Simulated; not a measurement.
**SnMeF3 (CH3F3Sn): single points with varied inputs**

How do the results and run time of SnMeF3 (CH3F3Sn) respond when the settings are drawn wide?

Computed with an electronic-structure code, Gaussian basis. Level: the settings change from run to run.

2 further runs of the same task are left out: 2 set aside as unsound or not needed. Runs told in other sessions of the task aren't counted.

## 1. The molecule

The structure was relaxed beforehand with PBE0-D4/def2-SVP. Sn takes a core potential in def2 sets; no spin-orbit term is included.

8 atoms, charge 0, spin multiplicity 1.

Atoms are counted from 1 here; the program's logs count them from 0.

Bond lengths: Sn1–C2 2.113 Å, Sn1–F6 1.921 Å, Sn1–F7 1.921 Å, Sn1–F8 1.921 Å, C2–H3 1.097 Å, C2–H4 1.097 Å, C2–H5 1.097 Å. Angles: C2–Sn1–F6 114.2°, C2–Sn1–F7 114.3°, C2–Sn1–F8 114.3°, F6–Sn1–F7 104.3°, F6–Sn1–F8 104.3°, F7–Sn1–F8 104.3°, Sn1–C2–H3 108.5°, Sn1–C2–H4 108.5°, Sn1–C2–H5 108.4°, H3–C2–H4 110.5°, H3–C2–H5 110.5°, H4–C2–H5 110.5°.

## 2. RPBE/def2-SVP

File in.yaml:

```yaml
crystal:
  periodic: [false, false, false]
  atoms:
    - {symbol: Sn, position_ang: [-0.001747, 0.002751, -0.890660]}
    - {symbol: C, position_ang: [0.002220, -0.003789, 1.221941]}
    - {symbol: H, position_ang: [-1.035899, 0.057085, 1.571611]}
    - {symbol: H, position_ang: [0.576153, 0.863597, 1.571107]}
    - {symbol: H, position_ang: [0.468593, -0.935726, 1.564944]}
    - {symbol: F, position_ang: [1.747924, -0.015235, -1.682687]}
    - {symbol: F, position_ang: [-0.860727, 1.532052, -1.673200]}
    - {symbol: F, position_ang: [-0.896526, -1.500733, -1.683065]}
basis:
  gaussian: {orbitals: def2-SVP}
hamiltonian: {xc: {name: RPBE}}
scf: {omitted_lower_state_checks: [starts]}
```

Command:

```sh
dft run in.yaml --threads 4 --pin off --events-out ev --progress --plain --max-ram 3916MiB
```

The program printed:

```text
Functional definition: RPBE
  name "RPBE"
  cite "Hammer, Hansen & Nørskov, Phys. Rev. B 59, 7413 (1999) doi:10.1103/PhysRevB.59.7413"
  cite "Perdew, Burke & Ernzerhof, Phys. Rev. Lett. 77, 3865 (1996) doi:10.1103/PhysRevLett.77.3865"
  parameter kappa = 0.804
  parameter beta = 0.06672455060314922
  exchange = rpbe_x(kappa = kappa, mu = beta*pi^2/3)
  correlation = pbe_c(beta = beta)
these checks for a lower state are left out or cut short: starts
1067 factors; their error is unknown
mean field evaluation 1: about -15052.0697 eV, gradient 7.6e1 eV
mean field evaluation 2: about -15023.6259 eV, gradient 1.4e2 eV
mean field evaluation 4: about -15063.2473 eV, gradient 9.7e0 eV
mean field evaluation 8: about -15063.4636 eV, gradient 3.3e-2 eV
mean field evaluation 16: about -15063.4225 eV, gradient 4.2e-5 eV
mean field -15063.42246156 eV, -553.5705651077 hartree, gradient 4.2e-5 eV, S^2 0.000000; 0 other end points of the search recorded, 0 dependent functions left out
reference -15063.42250351 eV, -553.5705666495 hartree; 29, 29 occupied and 68, 68 virtual orbitals, 1067 factors
Total energy: -15063.42250351 eV, -553.5705666495 hartree
Checks for a lower state left out: starts
```

Wall time 0.65 s (4 threads of Arm Neoverse V2, shared host).

## 3. PBE/def2-SVP

Options: multiplicity 3, restricted open-shell orbitals, atoms shaken by 0.08 Å, a point charge of 0.50 e beside it, D4 dispersion, high accuracy.

File in.yaml:

```yaml
crystal:
  periodic: [false, false, false]
  atoms:
    - {symbol: Sn, position_ang: [-0.014868, 0.114361, -0.827960]}
    - {symbol: C, position_ang: [0.037422, -0.153217, 1.342497]}
    - {symbol: H, position_ang: [-1.006605, 0.101012, 1.525614]}
    - {symbol: H, position_ang: [0.489116, 0.836359, 1.585445]}
    - {symbol: H, position_ang: [0.595482, -0.837146, 1.547865]}
    - {symbol: F, position_ang: [1.868440, -0.015967, -1.629945]}
    - {symbol: F, position_ang: [-0.679045, 1.561882, -1.783283]}
    - {symbol: F, position_ang: [-0.816876, -1.451675, -1.679731]}
basis:
  gaussian: {orbitals: def2-SVP, point_charges: [{charge: 0.50, position_ang: [5.442, 0.407, -0.299]}]}
magnetization: {spin_polarized: false, initial_magnetization: 2}
hamiltonian: {xc: {name: PBE}, dispersion: d4}
accuracy: high
scf: {omitted_lower_state_checks: [starts]}
output: {forces: true}
```

The command is unchanged.

The program printed, cut to the lines that bear on the results:

```text
Functional definition: PBE
  name "PBE"
  cite "Perdew, Burke & Ernzerhof, Phys. Rev. Lett. 77, 3865 (1996) doi:10.1103/PhysRevLett.77.3865"
  parent pbe
[...]
2206 factors; integrals over basis functions are off by at most 3.2e-9 eV
[...]
mean field -15047.34197321 eV, -552.9796180608 hartree, gradient 5.6e-8 eV, S^2 2.000000; 0 other end points of the search recorded, 0 dependent functions left out
[...]
reference -15047.34197739 eV, -552.9796182144 hartree; 30, 28 occupied and 67, 69 virtual orbitals, 2206 factors
Total energy: -15047.48485476 eV, -552.9848688610 hartree
Atom 0 at    -0.014868     0.114361    -0.827960 Å, force     1.867494    -1.423248    -1.752793 eV/Å
Atom 1 at     0.037422    -0.153217     1.342497 Å, force    -6.067299    10.218731     1.090886 eV/Å
Atom 2 at    -1.006605     0.101012     1.525614 Å, force    -0.784495    -1.221419     0.093578 eV/Å
Atom 3 at     0.489116     0.836359     1.585445 Å, force     0.512553    -0.139889    -0.345742 eV/Å
Atom 4 at     0.595482    -0.837146     1.547865 Å, force     6.480481    -9.579246     2.863047 eV/Å
Atom 5 at     1.868440    -0.015967    -1.629945 Å, force     0.327687    -0.127138     0.397204 eV/Å
Atom 6 at    -0.679045     1.561882    -1.783283 Å, force    -1.714018     3.531460    -2.067917 eV/Å
Atom 7 at    -0.816876    -1.451675    -1.679731 Å, force    -0.580942    -1.252573    -0.211751 eV/Å
Dipole moment:    -0.223300     0.013405     1.023383 e Å
Checks for a lower state left out: starts
```

Run time: 6 s. Hardware: 4 threads of Arm Neoverse V2, shared host.

Largest force 11.934 eV/Å, dipole 5.03 D.

## 4. revPBE/def2-mTZVPP

This run has atoms shaken by 0.03 Å, D3(BJ) with three-body dispersion, relativity set to none.

File in.yaml:

```yaml
crystal:
  periodic: [false, false, false]
  atoms:
    - {symbol: Sn, position_ang: [0.032002, 0.026130, -0.868753]}
    - {symbol: C, position_ang: [0.028045, -0.003085, 1.161664]}
    - {symbol: H, position_ang: [-1.054212, 0.054741, 1.574724]}
    - {symbol: H, position_ang: [0.595407, 0.885921, 1.601076]}
    - {symbol: H, position_ang: [0.503638, -0.967197, 1.541625]}
    - {symbol: F, position_ang: [1.745623, -0.007193, -1.640629]}
    - {symbol: F, position_ang: [-0.836272, 1.570967, -1.666895]}
    - {symbol: F, position_ang: [-0.857196, -1.463731, -1.691112]}
basis:
  gaussian: {orbitals: def2-mTZVPP}
hamiltonian: {xc: {name: revPBE}, dispersion: d3bjatm, pseudopotentials: {relativity: none}}
scf: {omitted_lower_state_checks: [starts]}
output: {forces: true}
```

Same command.

The program printed, cut to the lines that bear on the results:

```text
Functional definition: revPBE
  name "revPBE"
  cite "Zhang & Yang, Phys. Rev. Lett. 80, 890 (1998) doi:10.1103/PhysRevLett.80.890"
  cite "Perdew, Burke & Ernzerhof, Phys. Rev. Lett. 77, 3865 (1996) doi:10.1103/PhysRevLett.77.3865"
[...]
1191 factors; their error is unknown
[...]
mean field -15072.56713784 eV, -553.9066257626 hartree, gradient 6.0e-5 eV, S^2 0.000000; 0 other end points of the search recorded, 0 dependent functions left out
[...]
reference -15072.56720660 eV, -553.9066282896 hartree; 29, 29 occupied and 113, 113 virtual orbitals, 1191 factors
Total energy: -15072.87881764 eV, -553.9180797841 hartree
Atom 0 at     0.032002     0.026130    -0.868753 Å, force    -1.196715     0.456050    -0.716180 eV/Å
Atom 1 at     0.028045    -0.003085     1.161664 Å, force    -0.506701     0.061117     3.432940 eV/Å
Atom 2 at    -1.054212     0.054741     1.574724 Å, force     1.505846    -0.140648    -0.673673 eV/Å
Atom 3 at     0.595407     0.885921     1.601076 Å, force    -0.539541    -0.981878    -0.590969 eV/Å
Atom 4 at     0.503638    -0.967197     1.541625 Å, force    -0.487555     1.015100    -0.416308 eV/Å
Atom 5 at     1.745623    -0.007193    -1.640629 Å, force     1.692976    -0.008792    -0.726182 eV/Å
Atom 6 at    -0.836272     1.570967    -1.666895 Å, force    -0.097431     0.208799    -0.042067 eV/Å
Atom 7 at    -0.857196    -1.463731    -1.691112 Å, force    -0.370878    -0.609748    -0.267561 eV/Å
Dipole moment:     0.041521    -0.019524     0.967507 e Å
Checks for a lower state left out: starts
```

It took 1.1 s on 4 threads of Arm Neoverse V2, shared host.

Largest force 3.471 eV/Å, dipole 4.65 D.

## 5. The runs in one table

```
             level  charge  multiplicity              geometry  functions  energy (eV)    time
     RPBE/def2-SVP       0             1               relaxed         97   -15063.423  0.65 s
      PBE/def2-SVP       0             3  shaken, point charge         97   -15047.485     6 s
revPBE/def2-mTZVPP       0             1                shaken        142   -15072.879   1.1 s
```

## 6. Outcome

| quantity | value |
| --- | --- |
| runs | 3 |
| quickest | RPBE/def2-SVP, 0.65 s |
| slowest | PBE/def2-SVP, 6 s |

The runs differ in state or geometry as well as level, so their energies can't be set against each other. PBE/def2-SVP took 9 times as long as RPBE/def2-SVP. The jobs differ in tasks and options as well as level.
